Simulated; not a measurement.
# FeNiP: a trial structure relaxed, part 4 of 4

Aim: relax FeNiP from this start, structure listed in a database for this formula (P-62m, No. 189), and see where it ends.

DFT PBEsol, scalar-relativistic, plane waves, PAW. Earlier steps stand in the parts before.

## 5. The relaxation

File input.yaml:

```yaml
crystal:
  lattice:
    - [5.7044578462, 0.0, 0.0]
    - [-2.8522289231, 4.9402054096, 0.0]
    - [0.0, 0.0, 3.3628261332]
  atoms:
    - { symbol: Fe, position: [0.4009682441, 0.4009682441, 0.5], spin: 1.39 }
    - { symbol: Fe, position: [0.5990317559, 0.0, 0.5], spin: 1.39 }
    - { symbol: Fe, position: [0.0, 0.5990317559, 0.5], spin: 1.39 }
    - { symbol: Ni, position: [0.7429362831, 0.7429362831, 0.0] }
    - { symbol: Ni, position: [0.2570637169, 0.0, 0.0] }
    - { symbol: Ni, position: [0.0, 0.2570637169, 0.0] }
    - { symbol: P, position: [0.6666666667, 0.3333333333, 0.0] }
    - { symbol: P, position: [0.3333333333, 0.6666666667, 0.0] }
    - { symbol: P, position: [0.0, 0.0, 0.5] }
basis:
  ecutwfc: 420
kpoints:
  mp_grid: { grid: [12, 12, 12] }
hamiltonian:
  xc: pbesol
scf:
  occupations: { method: gaussian, width: 0.1 }
output:
  forces: true
  stress: true
  eigenvalues: true
  populations: true
magnetization:
  spin_polarized: true
relax:
  adjacent_minimum: "off"
  f_tol: 0.01
  max_steps: 80
  cell: { stress_tol: 0.05 }
```

Started as:

```console
$ dft run input.yaml --threads 1 --pin off --max-ram 2560MiB --backend cpu --events-out ev --progress --plain --runs-dir out
```

What it wrote:

```text
Warning: RAYON_NUM_THREADS=1 ignored (pool sized by the plan → 1); use --threads N
Engine: dft, x86_64-unknown-linux-gnu
Pseudopotentials: kind: paw
Pseudopotential: Fe, paw, valence charge 16, recommended cutoff 420 eV (normal), Fe.paw
Pseudopotential: Ni, paw, valence charge 18, recommended cutoff 420 eV (normal), Ni.paw
Pseudopotential: P, paw, valence charge 5, recommended cutoff 420 eV (normal), P.paw
Functional definition: PBEsol
  exchange = pbesol_x
  correlation = pbesol_c
Crystal: 9 atoms, lattice volume = 94.768 Å³
Basis set: ecut = 420 eV, 1847 PW (Γ), exchange–correlation on 80×80×48 points (8 copies of the dense FFT grid, shifted against one another)
Bands: 73, of which v1, the nominal top of the filled ones, is band 59 counted from 1 (58 counted from 0)
Symmetry: 12 space group operations
Space group: P-62m (ITA 189), of the structure as read, at distance tolerance 4.6e-5 Å
Magnetic group: BNS 189.221 (UNI 1451), of the structure as read, at distance tolerance 4.6e-5 Å
k-points: 133 of 1728 (time reversal used)
Non-local potential: Fe, projectors of the file, l = 0: 3, l = 1: 2, l = 2: 3, l = 3: 1
Non-local potential: Ni, projectors of the file, l = 0: 3, l = 1: 2, l = 2: 3, l = 3: 1
Non-local potential: P, projectors of the file, l = 0: 2, l = 1: 2, l = 2: 2
PAW form: soft (Blöchl's): semilocal exchange-correlation on the pseudo side does not see the compensation charge
PAW frozen core: Fe, regenerated for the run's functional, and the local potential with it (the file was generated under x = pbe(κ = 0.804, μ = 0.2195149727645171), c = pbe(β = 0.06672455060314922))
PAW frozen core: Ni, regenerated for the run's functional, and the local potential with it (the file was generated under x = pbe(κ = 0.804, μ = 0.2195149727645171), c = pbe(β = 0.06672455060314922))
PAW frozen core: P, regenerated for the run's functional, and the local potential with it (the file was generated under x = pbe(κ = 0.804, μ = 0.2195149727645171), c = pbe(β = 0.06672455060314922))
PAW one-centre angular grid: Fe, 590 points (default); XC on 64 Gauss nodes
PAW one-centre angular grid: Ni, 590 points (default); XC on 64 Gauss nodes
PAW one-centre angular grid: P, 110 points (default); XC on 64 Gauss nodes
Initial density: superposition of atomic densities (chi_scale 0.1, normalization cell)
Starting moments: Σ|m| = 4.17 μB on 3 of 9 sites
Initial wavefunctions: pseudopotential atomic-orbital guess
Functional: x = pbesol(κ = 0.804, μ = 0.12345679012345678), c = pbesol(β = 0.046)
SCF iter   1: F=—  HF=-32978.328748 eV  |F-HF|=—  |Δ(HF+E_count)|=         —  Δρ=5.33e-2 (↑4.90e-2 ↓5.33e-2)  dr2=5.33e0  dr2_m=2.66e-1  M=3.804 μB ∫|m|=4.403 μB  β_m=0.30  ethr=3.10e-3  ⟨swp⟩=5.3  Hψ=67771  notcnv=0  defer=47
Mixer restart at iter 1: flushing history
preconditioner: auto → Kerker (q_TF=auto, 2.826 Å⁻¹)  [metal: Δε(μ)=0.001 eV  Ē_g=7.414 eV  σ=0.100 eV  W_gap=0.00  n_scr=32 (ndim 8)  ℏωp=31.7 eV  f_vac=0.000  D(μ)=7.56/eV (n_scr^D=70)]
spin=Collinear: Kerker preconditioning applied to the charge; magnetization (m = ρ↑ − ρ↓) channel mixes plain (no charge-response kernel on spin).
SCF iter   2: F=—  HF=-32977.773790 eV  |F-HF|=—  |Δ(HF+E_count)|=   5.55e-1  Δρ=2.86e-2 (↑2.02e-2 ↓2.86e-2)  dr2=1.00e0  dr2_m=1.65e-1  M=3.767 μB ∫|m|=4.484 μB  β_m=0.31  ethr=3.10e-3  ⟨swp⟩=2.1  Hψ=30572  notcnv=0  defer=1805
SCF iter   3: F=—  HF=-32981.213641 eV  |F-HF|=—  |Δ(HF+E_count)|=    3.44e0  Δρ=1.83e-2 (↑1.53e-2 ↓1.83e-2)  dr2=5.23e-1  dr2_m=9.09e-2  M=3.730 μB ∫|m|=4.510 μB  β_m=0.57  ethr=8.57e-4  ⟨swp⟩=2.3  Hψ=27150  notcnv=0  defer=1805
SCF iter   4: F=—  HF=-32985.901958 eV  |F-HF|=—  |Δ(HF+E_count)|=    4.69e0  Δρ=2.28e-2 (↑2.04e-2 ↓2.28e-2)  dr2=1.45e0  dr2_m=9.14e-3  M=3.645 μB ∫|m|=4.509 μB  β_m=0.59  ethr=4.47e-4  ⟨swp⟩=3.1  Hψ=35290  notcnv=0  defer=1815
SCF iter   5: F=—  HF=-32986.765039 eV  |F-HF|=—  |Δ(HF+E_count)|=   8.63e-1  Δρ=9.73e-3 (↑8.63e-3 ↓9.73e-3)  dr2=3.49e-1  dr2_m=8.06e-4  M=3.597 μB ∫|m|=4.492 μB  β_m=0.65  ethr=4.47e-4  ⟨swp⟩=2.5  Hψ=30200  notcnv=0  defer=1815
SCF iter   6: F=—  HF=-32986.773980 eV  |F-HF|=—  |Δ(HF+E_count)|=   8.94e-3  Δρ=3.40e-3 (↑3.40e-3 ↓2.73e-3)  dr2=1.43e-2  dr2_m=5.75e-4  M=3.561 μB ∫|m|=4.441 μB  β_m=0.83  ethr=2.99e-4  ⟨swp⟩=2.0  Hψ=30052  notcnv=0  defer=1810
SCF iter   7: F=—  HF=-32986.773065 eV  |F-HF|=—  |Δ(HF+E_count)|=         —  Δρ=1.15e-3 (↑1.13e-3 ↓1.15e-3)  dr2=5.90e-4  dr2_m=8.97e-4  M=3.534 μB ∫|m|=4.388 μB  β_m=0.83  ethr=1.22e-5  ⟨swp⟩=2.0  Hψ=28489  notcnv=0  defer=1810
Mixer restart at iter 7: flushing history
SCF iter   8: F=—  HF=-32986.773644 eV  |F-HF|=—  |Δ(HF+E_count)|=   5.79e-4  Δρ=5.93e-4 (↑5.93e-4 ↓5.66e-4)  dr2=4.77e-4  dr2_m=8.80e-5  M=3.533 μB ∫|m|=4.380 μB  β_m=0.85  ethr=5.05e-7  ⟨swp⟩=2.0  Hψ=35055  notcnv=0  defer=1810
SCF iter   9: F=—  HF=-32986.773883 eV  |F-HF|=—  |Δ(HF+E_count)|=   2.39e-4  Δρ=1.03e-3 (↑9.66e-4 ↓1.03e-3)  dr2=2.28e-3  dr2_m=2.56e-5  M=3.531 μB ∫|m|=4.375 μB  β_m=0.63  ethr=4.08e-7  ⟨swp⟩=2.0  Hψ=35085  notcnv=0  defer=1810  recentre
SCF iter  10: F=—  HF=-32986.773455 eV  |F-HF|=—  |Δ(HF+E_count)|=   4.27e-4  Δρ=1.97e-4 (↑1.97e-4 ↓1.01e-4)  dr2=4.70e-5  dr2_m=2.46e-6  M=3.531 μB ∫|m|=4.374 μB  β_m=0.50  ethr=4.08e-7  ⟨swp⟩=2.0  Hψ=35048  notcnv=0  defer=1810
SCF iter  11: F=—  HF=-32986.773449 eV  |F-HF|=—  |Δ(HF+E_count)|=   6.17e-6  Δρ=3.47e-5 (↑3.47e-5 ↓2.93e-5)  dr2=2.99e-6  dr2_m=1.87e-7  M=3.531 μB ∫|m|=4.373 μB  β_m=0.74  ethr=4.02e-8  ⟨swp⟩=2.4  Hψ=28636  notcnv=0  defer=1810
SCF iter  12: F=—  HF=-32986.773450 eV  |F-HF|=—  |Δ(HF+E_count)|=   6.34e-7  Δρ=5.78e-5 (↑4.88e-5 ↓5.78e-5)  dr2=7.39e-6  dr2_m=7.03e-8  M=3.531 μB ∫|m|=4.373 μB  β_m=0.74  ethr=2.56e-9  ⟨swp⟩=2.0  Hψ=28523  notcnv=0  defer=1810
SCF iter  13: F=—  HF=-32986.773450 eV  |F-HF|=—  |Δ(HF+E_count)|=   2.78e-7  Δρ=1.36e-5 (↑1.36e-5 ↓9.91e-6)  dr2=5.10e-7  dr2_m=6.39e-9  M=3.531 μB ∫|m|=4.373 μB  β_m=0.77  ethr=2.56e-9  ⟨swp⟩=2.0  Hψ=26858  notcnv=0  defer=1810
SCF iter  14: F=—  HF=-32986.773450 eV  |F-HF|=—  |Δ(HF+E_count)|=   2.92e-8  Δρ=2.26e-6 (↑1.62e-6 ↓2.26e-6)  dr2=2.08e-8  dr2_m=1.95e-10  M=3.531 μB ∫|m|=4.373 μB  β_m=0.89  ethr=4.36e-10  ⟨swp⟩=1.6  Hψ=20322  notcnv=0  defer=1810
SCF iter  15: F=-32986.773450 eV  HF=-32986.773450 eV  |F-HF|=5.24e-9  |Δ(HF+E_count)|=  6.48e-10  Δρ=1.47e-6 (↑1.47e-6 ↓1.38e-6)  dr2=5.80e-9  dr2_m=2.17e-11  M=3.531 μB ∫|m|=4.373 μB  ethr=1.78e-11  ⟨swp⟩=7.4  Hψ=77445  notcnv=0
SCF 1 converged in 15 iterations: F = -32986.773450 eV  dr2 = 5.80e-9
relax step   1: F+E_penalty+E_count = -32986.77345012 eV  Δ(F+E_penalty+E_count) = +0.000e0 eV  max|allowed force component| = 4.372e-3 eV/Å  Δτ_max = 0.0000 Å  P = +0.207 GPa  Ω = 94.768 Å³  (15 SCF iters, dr2 threshold 1.00e-7 eV, accepted)
[... 13 lines left out ...]
relax step   2: F+E_penalty+E_count = -32986.77352122 eV  Δ(F+E_penalty+E_count) = -7.110e-5 eV  max|allowed force component| = 1.794e-3 eV/Å  Δτ_max = 0.0003 Å  P = +0.091 GPa  Ω = 94.815 Å³  energy of the carried Pulay correction = -2.200e-5 eV  (6 SCF iters, dr2 threshold 3.33e-7 eV, accepted)
[... 12 lines left out ...]
relax step   3: F+E_penalty+E_count = -32986.77353800 eV  Δ(F+E_penalty+E_count) = -1.678e-5 eV  max|allowed force component| = 9.416e-4 eV/Å  Δτ_max = 0.0003 Å  P = -0.001 GPa  Ω = 94.853 Å³  energy of the carried Pulay correction = -4.002e-5 eV  (8 SCF iters, dr2 threshold 8.53e-8 eV, accepted)
[... 12 lines left out ...]
relax step   4: F+E_penalty+E_count = -32986.77357344 eV  Δ(F+E_penalty+E_count) = -3.544e-5 eV  max|allowed force component| = 9.164e-4 eV/Å  Δτ_max = 0.0000 Å  P = -0.001 GPa  Ω = 94.853 Å³  stress off target by 6.05e-3 GPa  SCF on the basis re-selected at this cell (its energy is not comparable with the rows above)  (8 SCF iters)
basis re-selected at this cell: Δ(F+E_penalty+E_count) = -3.544e-5 eV, ΔP = +0.000 GPa vs the last step (what re-selecting the basis moved, of the pressure what is left beyond the Pulay correction that the steps carried, after the strain that the cell walked since its last selection, with what the two solves' SCF thresholds leave and, on support functions, any second-order correction that the steps lacked; it is no measure of the basis error at this ecutwfc). This SCF's stress stands 6.05e-3 GPa from its target on what of the cell is left free (relax.cell.stress_tol is 5.00e-2 GPa) and its largest allowed force component is 9.16e-4 eV/Å (relax.f_tol is 1.00e-2 eV/Å): within both
SCF converged after 8 iterations
Magnetization: 3.5320 μB (60.2660 up, 56.7340 down)
Absolute magnetization: 4.3811 μB (∫|ρ↑−ρ↓|, with the PAW one-centre terms)
Spin contamination: 0.1626 ħ² per cell (⟨S²⟩ above its minimum at these occupations)
Per-site moments (μB) at R_I (Å): [(1.264063906136438, 0.9434445130113203), (1.2640639061364392, 0.9434445130113203), (1.2640639061364392, 0.9434445130113199), (-0.05755936455706541, 0.8877898837906686), (-0.05755936455706563, 0.8877898837906683), (-0.05755936455706503, 0.8877898837906684), (-0.0248970099746341, 0.8877898837906684), (-0.02489700997463414, 0.8877898837906683), (-0.03989491710325585, 0.9207363856562816)]
Free energy (F): -32986.773573 eV
Harris-Foulkes:  -32986.773573 eV  (|F-HF|=3.64e-11)
Internal energy: -32986.746756 eV  (E = F + TS)
E sigma→0 (E₀):  -32986.760165 eV
Entropy (-TS):   -0.026817 eV (-2.980 meV/atom)
Fermi energy:    18.728226 eV
--- Per-component energies (eV) ---
  E_band       = -1335.893152
  E_kinetic    = 2153.332424
  E_local      = -18554.850931  (includes V_loc(G=0)·N_el)
  E_nonlocal   = 2669.159053
  E_hartree    = 7935.930715
  E_xc         = -803.585952
  E_vxc        = -985.300468  (∫ρ·V_xc dr)
  E_paw        = -10454.431683  (= ΣΔE_a)
  E_vpaw       = -2490.098653  (= ΣTr[D̂ρ^β])
  E_aug_tail   = 0.004253  (compensation charges beyond the density's cutoff)
  E_ewald      = -15933.572395
  E_core_change = 1.267760  (= ΣΔE_core)
  E_smearing   = -0.026817  (= −TS)
  E_closure    = -0.000000  (closes the sum)
  Σ components = -32986.773573   (vs F -32986.773573, Δ=0.00e0)
--- Forces (eV/Å), atoms counted from 1 ---
  atom   1  Fe    -0.00037427    -0.00064825     0.00000000
  atom   2  Fe     0.00074854    -0.00000000    -0.00000000
  atom   3  Fe    -0.00037427     0.00064825     0.00000000
  atom   4  Ni    -0.00045821    -0.00079365     0.00000000
  atom   5  Ni     0.00091643    -0.00000000    -0.00000000
  atom   6  Ni    -0.00045821     0.00079365    -0.00000000
  atom   7  P      0.00000000    -0.00000000     0.00000000
  atom   8  P      0.00000000    -0.00000000     0.00000000
  atom   9  P      0.00000000     0.00000000    -0.00000000
  max |Σ_I F_I| component: 3.39e-17 eV/Å
--- Stress (GPa, compression-positive) ---
       -0.004037       0.000000       0.000000
        0.000000      -0.004037       0.000000
        0.000000       0.000000       0.006047
  P = ⅓ Tr σ = -0.0007 GPa (-0.007 kbar)
--- Band table (eV; the first three rows and the last of 266) ---
  k-point 0 ↑: bands = ["-84.8580", "-84.8512", "-84.8512", "-68.5509", "-68.5474", "-68.5474", "-45.5111", "-45.4680", "-45.4680", "-45.4341", "-45.4341", "-45.4276", "-45.3619", "-45.3539", "-45.3539", "-34.9645", "-34.9303", "-34.9303", "-34.7652", "-34.7607", "-34.7607", "-34.6225", "-34.6225", "-34.6136", "3.9448", "6.3996", "7.0195", "11.3070", "11.3070", "11.6489", "11.6489", "12.9614", "13.7611", "13.8684", "13.8684", "13.8961", "15.0219", "15.0219", "15.3050", "15.3151", "15.3151", "15.6237", "15.6237", "15.6988", "15.6988", "15.8774", "16.7420", "16.7554", "16.7554", "16.8314", "16.8314", "17.0759", "17.3525", "17.3525", "17.4136", "17.6662", "17.7857", "17.7857", "17.9995", "18.0090", "18.1490", "18.1490", "21.6263", "21.9540", "21.9540", "22.6025", "22.8794", "24.1336", "24.4533", "25.2817", "25.2817", "25.8270", "26.8484"]
[... 3 lines left out ...]
--- Relaxed structure (3 steps of the walk, 3 accepted, 1 SCFs on fresh bases) ---
  F+E_penalty+E_count = -32986.77357344 eV   max|allowed force component| = 9.164e-4 eV/Å   (the final SCF, on the basis selected at the relaxed cell)
  cell:  # Å, volume = 94.8531 Å³
    - [5.703335215086343, 0.0, 0.0]
    - [-2.8516676075431713, 4.939233182563158, 0.0]
    - [0.0, 0.0, 3.367155679777011]
  atoms:
    - { symbol: Fe, position: [0.4010176724858967, 0.40101767248589676, 0.5000000000000001] }
    - { symbol: Fe, position: [0.5989823275141033, 1.8288749869518167e-21, 0.5000000000000001] }
    - { symbol: Fe, position: [5.551115123125783e-17, 0.5989823275141034, 0.5000000000000001] }
    - { symbol: Ni, position: [0.7430395139931685, 0.7430395139931686, 0.0] }
    - { symbol: Ni, position: [0.2569604860068315, 1.8288749869518167e-21, 0.0] }
    - { symbol: Ni, position: [2.7755575615628914e-17, 0.2569604860068316, 0.0] }
    - { symbol: P, position: [0.6666666666666667, 0.33333333333333337, 0.0] }
    - { symbol: P, position: [0.3333333333333333, 0.6666666666666667, 0.0] }
    - { symbol: P, position: [1.9703389595066463e-21, 1.828874986951875e-21, 0.5000000000000001] }
--- Löwdin populations: 9 sites ---
  site symbol       q [e]    m [muB]
     0     Fe     15.7124     1.3008
     1     Fe     15.7124     1.3008
     2     Fe     15.7124     1.3008
     3     Ni     17.5593    -0.0488
     4     Ni     17.5593    -0.0488
     5     Ni     17.5593    -0.0488
     6      P      5.1623    -0.0349
     7      P      5.1623    -0.0349
     8      P      5.1619    -0.0575
  spilling = 0.014517 (of n_electrons = 117.000000)
```

It took 4.7 min on 1 thread of AMD EPYC 9R45 (Zen 5), shared host; peak memory 1.5 GiB.

Relaxation path:

| step | E - E(step 1) (eV/cell) | largest force component (eV/Å) | pressure (GPa) | volume (Å³) |
| --- | --- | --- | --- | --- |
| 1 | 0.0000 | 0.0044 | 0.21 | 94.77 |
| 2 | -0.0001 | 0.0018 | 0.09 | 94.81 |
| 3 | -0.0001 | 0.0009 | 0.00 | 94.85 |
| 4 | -0.0001 | 0.0009 | 0.00 | 94.85 |

Step 1 is the start. Step 4 repeats the geometry before it on a plane-wave basis chosen anew for that cell, so its energy need not be comparable with the rows above.

|  | before | after | change |
| --- | --- | --- | --- |
| a (Å) | 5.704 | 5.703 | 0.0 % |
| b (Å) | 5.704 | 5.703 | 0.0 % |
| c (Å) | 3.363 | 3.367 | +0.1 % |
| volume (Å³/atom) | 10.53 | 10.54 | +0.1 % |
| shortest distance (Å) | 2.152 | 2.152 | 0.0 % |
| space group (0.01 Å) | P-62m | P-62m | same |

Forces and stress were held to the start's 12 operations: a distortion of lower symmetry was not tested.

Site by site:

```csv
atom,moment in the atom's sphere (μB),Löwdin electrons
Fe1,1.26,15.71
Fe2,1.26,15.71
Fe3,1.26,15.71
Ni4,-0.06,17.56
Ni5,-0.06,17.56
Ni6,-0.06,17.56
P7,-0.02,5.16
P8,-0.02,5.16
P9,-0.04,5.16
```

The Löwdin counts miss 1.70 of the 117 electrons, which the atomic orbitals do not span, so they are no charges.

## 6. Results

This closing draws on all 4 parts. Changes of volume or cell count from the first structure of part 1.

Formation energies count from the elements, computed with the same settings in runs not shown here.

| quantity | value |
| --- | --- |
| cell | a = 5.703 Å, b = 5.703 Å, c = 3.367 Å, α = 90.00°, β = 90.00°, γ = 120.00° |
| space group | P-62m (No. 189) |
| volume | 10.54 Å³/atom |
| gap on the mesh | none (metal) |
| formation energy from the elements | -0.577 eV/atom |
| largest moment | 1.26 μB |

The space group stayed P-62m, and from the first guess the volume went from 10.94 to 10.54 Å³/atom. With -0.58 eV/atom it lies under the elements, which doesn't yet make it stable against other compounds of them.
